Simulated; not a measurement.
# C₃H₈OSi: inputs that go wrong

3 inputs were typed for C₃H₈OSi. Each is run as it stands; the log then has to tell whether the result can be used.

Computed with an electronic-structure code, Gaussian basis. Level: the settings change from run to run.

## (1) The relaxed structure

The geometry comes from an earlier relaxation with PBE0-D4 in a triple-zeta def2 set; it is a stationary point, not always the lowest conformer.

SMILES `C1CO[SiH2]C1`, 13 atoms, charge 0, spin multiplicity 1.

Atoms are counted from 1 here; the program's logs count them from 0.

Bond lengths: C1–C2 1.527 Å, C1–C5 1.537 Å, C1–H6 1.094 Å, C1–H7 1.095 Å, C2–O3 1.422 Å, C2–H8 1.098 Å, C2–H9 1.093 Å, O3–Si4 1.659 Å, Si4–C5 1.879 Å, Si4–H10 1.488 Å, Si4–H11 1.487 Å, C5–H12 1.094 Å, C5–H13 1.090 Å. Angles: C2–C1–C5 107.7°, C2–C1–H6 110.9°, C2–C1–H7 108.7°, C5–C1–H6 112.7°, C5–C1–H7 109.5°, H6–C1–H7 107.4°, C1–C2–O3 108.9°, C1–C2–H8 110.5°, C1–C2–H9 111.8°, O3–C2–H8 109.3°, O3–C2–H9 108.3°, H8–C2–H9 107.9°, C2–O3–Si4 111.9°, O3–Si4–C5 96.7°, O3–Si4–H10 111.5°, O3–Si4–H11 110.4°, C5–Si4–H10 114.6°, C5–Si4–H11 115.1° and more.

## (2) Input 1

The input, in.yaml:

```yaml
crystal:
  periodic: [false, false, false]
  atoms:
    - {symbol: C, position_ang: [-0.915006, 0.333414, 0.568606]}
    - {symbol: C, position_ang: [-0.001635, -0.713472, 1.201553]}
    - {symbol: O, position_ang: [0.706197, -1.390499, 0.170424]}
    - {symbol: Si, position_ang: [0.884924, -0.445405, -1.181654]}
    - {symbol: C, position_ang: [-0.132970, 1.010196, -0.567980]}
    - {symbol: H, position_ang: [-1.269293, 1.045923, 1.318683]}
    - {symbol: H, position_ang: [-1.794628, -0.170720, 0.156100]}
    - {symbol: H, position_ang: [0.716458, -0.237172, 1.882308]}
    - {symbol: H, position_ang: [-0.566676, -1.453431, 1.773786]}
    - {symbol: H, position_ang: [2.315908, -0.132966, -1.442391]}
    - {symbol: H, position_ang: [0.334261, -1.141021, -2.375591]}
    - {symbol: H, position_ang: [0.528810, 1.790009, -0.178938]}
    - {symbol: H, position_ang: [-0.785849, 1.470646, -1.310106]}
basis:
  gaussian: {orbitals: def2-mTZVP}
hamiltonian: {xc: {name: TPSS}, dispersion: d4}
output: {forces: true}
```

Command:

```
$ dft run in.yaml --threads 4 --pin off --events-out ev --progress --plain --max-ram 10444MiB
```

The program printed:

```text
Error: YAML parse error: error: line 19 column 19: hamiltonian.xc: no functional is named "TPSS"; the names, which are not case-sensitive, are SVWN5, SPW92, PBE, PBE0, PBEsol, revPBE, revPBE0, RPBE, rPW86-PBE, HSE06, wPBEh, LC-wPBE, HISS, HF, BLYP, B3LYP, B3LYP5, BHLYP, CAM-B3LYP, r2SCAN, r2SCANh, r2SCAN0, r2SCAN50, B97, wB97, wB97X, wB97X-V, B97M-V, wB97M-V, B2PLYP, B2GP-PLYP, PBE0-DH, PBE-QIDH
  --> <input>:19:19
   |
17 | basis:
18 |   gaussian: {orbitals: def2-mTZVP}
19 | hamiltonian: {xc: {name: TPSS}, dispersion: d4}
   |                   ^ hamiltonian.xc: no functional is named "TPSS"; the names, which are not case-sensitive, are SVWN5, SPW92, PBE, PBE0, PBEsol, revPBE, revPBE0, RPBE, rPW86-PBE, HSE06, wPBEh, LC-wPBE, HISS, HF, BLYP, B3LYP, B3LYP5, BHLYP, CAM-B3LYP, r2SCAN, r2SCANh, r2SCAN0, r2SCAN50, B97, wB97, wB97X, wB97X-V, B97M-V, wB97M-V, B2PLYP, B2GP-PLYP, PBE0-DH, PBE-QIDH
20 | output: {forces: true}
   |
```

Wall time 0.05 s (4 threads of Arm Neoverse V1, shared host).

Diagnosis: Refused before any calculation. The method's name isn't one that the program takes here. To mend it, name a functional that the program knows.

## (3) Input 2

The input, in.yaml:

```yaml
crystal:
  periodic: [false, false, false]
  atoms:
    - {symbol: C, position_ang: [-0.915006, 0.333414, 0.568606]}
    - {symbol: C, position_ang: [-0.001635, -0.713472, 1.201553]}
    - {symbol: O, position_ang: [0.706197, -1.390499, 0.170424]}
    - {symbol: Si, position_ang: [0.884924, -0.445405, -1.181654]}
    - {symbol: C, position_ang: [-0.132970, 1.010196, -0.567980]}
    - {symbol: H, position_ang: [-1.269293, 1.045923, 1.318683]}
    - {symbol: H, position_ang: [-1.794628, -0.170720, 0.156100]}
    - {symbol: H, position_ang: [0.716458, -0.237172, 1.882308]}
    - {symbol: H, position_ang: [-0.566676, -1.453431, 1.773786]}
    - {symbol: H, position_ang: [2.315908, -0.132966, -1.442391]}
    - {symbol: H, position_ang: [0.334261, -1.141021, -2.375591]}
    - {symbol: H, position_ang: [0.528810, 1.790009, -0.178938]}
    - {symbol: H, position_ang: [-0.785849, 1.470646, -1.310106]}
basis:
  gaussian: {orbitals: LANL2DZ, nuclear_model: gaussian}
hamiltonian: {xc: {name: PBEsol}, dispersion: d3bj}
scf: {lower_state_search: off}
output: {forces: true}
```

Same command.

The program printed:

```text
Error: <dir> can't be read: No such file or directory (os error 2)
```

Run time: 0.05 s. Hardware: 4 threads of Arm Neoverse V1, shared host.

What is wrong: The program refused the input before any cycle. It says: «<dir> can't be read: No such file or directory (os error 2)» The basis set isn't in the library under that name. What to do: name a listed orbital basis.

## (4) Input 3

The input, in.yaml:

```yaml
crystal:
  periodic: [false, false, false]
  atoms:
    - {symbol: C, position_ang: [-0.906522, 0.307083, 0.631522]}
    - {symbol: C, position_ang: [0.112138, -0.533705, 1.262695]}
    - {symbol: O, position_ang: [0.597031, -1.364124, 0.185640]}
    - {symbol: Si, position_ang: [0.896001, -0.319482, -1.342415]}
    - {symbol: C, position_ang: [-0.069220, 0.996524, -0.327093]}
    - {symbol: H, position_ang: [-1.172631, 1.057719, 1.308282]}
    - {symbol: H, position_ang: [-1.842949, -0.312346, 0.151139]}
    - {symbol: H, position_ang: [0.738279, -0.123367, 1.708655]}
    - {symbol: H, position_ang: [-0.543586, -1.446949, 1.809873]}
    - {symbol: H, position_ang: [2.472816, -0.259867, -1.524799]}
    - {symbol: H, position_ang: [0.346177, -1.099260, -2.405321]}
    - {symbol: H, position_ang: [0.746704, 1.727741, 0.163351]}
    - {symbol: H, position_ang: [-0.673082, 1.624086, -1.450067]}
basis:
  gaussian: {orbitals: "6-31++G**", final_grid: {core_spheres: 8, valence_spheres: 7, degree: 23}}
hamiltonian: {xc: {name: SPW92}, pseudopotentials: {relativity: scalar}}
relax: {f_tol: 0.001, max_steps: 2}
output: {forces: true}
```

Same command.

The program printed:

```text
Functional definition: SPW92
  name "SPW92"
  cite "Dirac, Proc. Camb. Phil. Soc. 26, 376 (1930) doi:10.1017/S0305004100016108"
  cite "Slater, Phys. Rev. 81, 385 (1951) doi:10.1103/PhysRev.81.385"
  cite "Perdew & Wang, Phys. Rev. B 45, 13244 (1992) doi:10.1103/PhysRevB.45.13244"
  exchange = slater_x
  correlation = pw_c
1465 factors; their error is unknown
mean field evaluation 1: about -13079.0086 eV, gradient 9.7e1 eV
mean field evaluation 2: about -12797.8658 eV, gradient 3.0e2 eV
mean field evaluation 4: about -13096.3927 eV, gradient 5.9e1 eV
mean field evaluation 8: about -13102.7899 eV, gradient 2.1e-1 eV
mean field evaluation 16: about -13102.7016 eV, gradient 5.5e-4 eV
mean field -13102.70164312 eV, -481.5154040543 hartree, gradient 3.0e-5 eV, S^2 0.000000; 0 other end points of the search recorded, 0 dependent functions left out
the calculation of the forces begins
reference -13102.70174043 eV, -481.5154076304 hartree; 24, 24 occupied and 123, 123 virtual orbitals, 1465 factors
relax step   1: F+E_penalty+E_count = -13102.70164312 eV  Δ(F+E_penalty+E_count) = +0.000e0 eV  max|allowed force component| = 1.299e1 eV/Å  Δτ_max = 0.0000 Å  (32 SCF iters, accepted)
these checks for a lower state are left out or cut short: starts, cluster_reference, orbital_swaps, neighbouring_geometries, increment
1465 factors; their error is unknown
mean field -13106.61314339 eV, -481.6591490381 hartree, gradient 9.4e-6 eV, S^2 0.000000; 0 other end points of the search recorded, 0 dependent functions left out
the calculation of the forces begins
reference -13106.61324251 eV, -481.6591526807 hartree; 24, 24 occupied and 123, 123 virtual orbitals, 1465 factors
relax step   2: F+E_penalty+E_count = -13106.61314339 eV  Δ(F+E_penalty+E_count) = -3.912e0 eV  max|allowed force component| = 3.300e0 eV/Å  Δτ_max = 0.1946 Å  (37 SCF iters, accepted)
Error: geometry relaxation did not converge after 2 steps: max|allowed force component| = 3.30e0 eV/Å (threshold 1.0e-3). Raise `relax.max_steps` over both its present limit and 2, loosen `relax.f_tol`, or start from a geometry closer to equilibrium. Where this run's directory can be resumed (`checkpoint.write`), a resume goes on for up to `relax.max_steps` more
```

Wall time 1.9 s (4 threads of Arm Neoverse V1, shared host).

**Diagnosis.** It stopped unconverged. The relaxation is allowed too few steps for its threshold. The start was also shaken off the relaxed geometry, so there is far to go. Cure: raise relax.max_steps.

## (5) Summary

```csv
input,level,ended,cause,time
1,TPSS/def2-mTZVP,refused,the method's name isn't one that the program takes here,0.05 s
2,PBEsol/LANL2DZ,refused,the basis set isn't in the library under that name,0.05 s
3,SPW92/6-31++G**,not converged,the relaxation is allowed too few steps for its threshold,1.9 s
```

**Reading.** 2 refused, 1 not converged. A refusal costs next to no computing time.
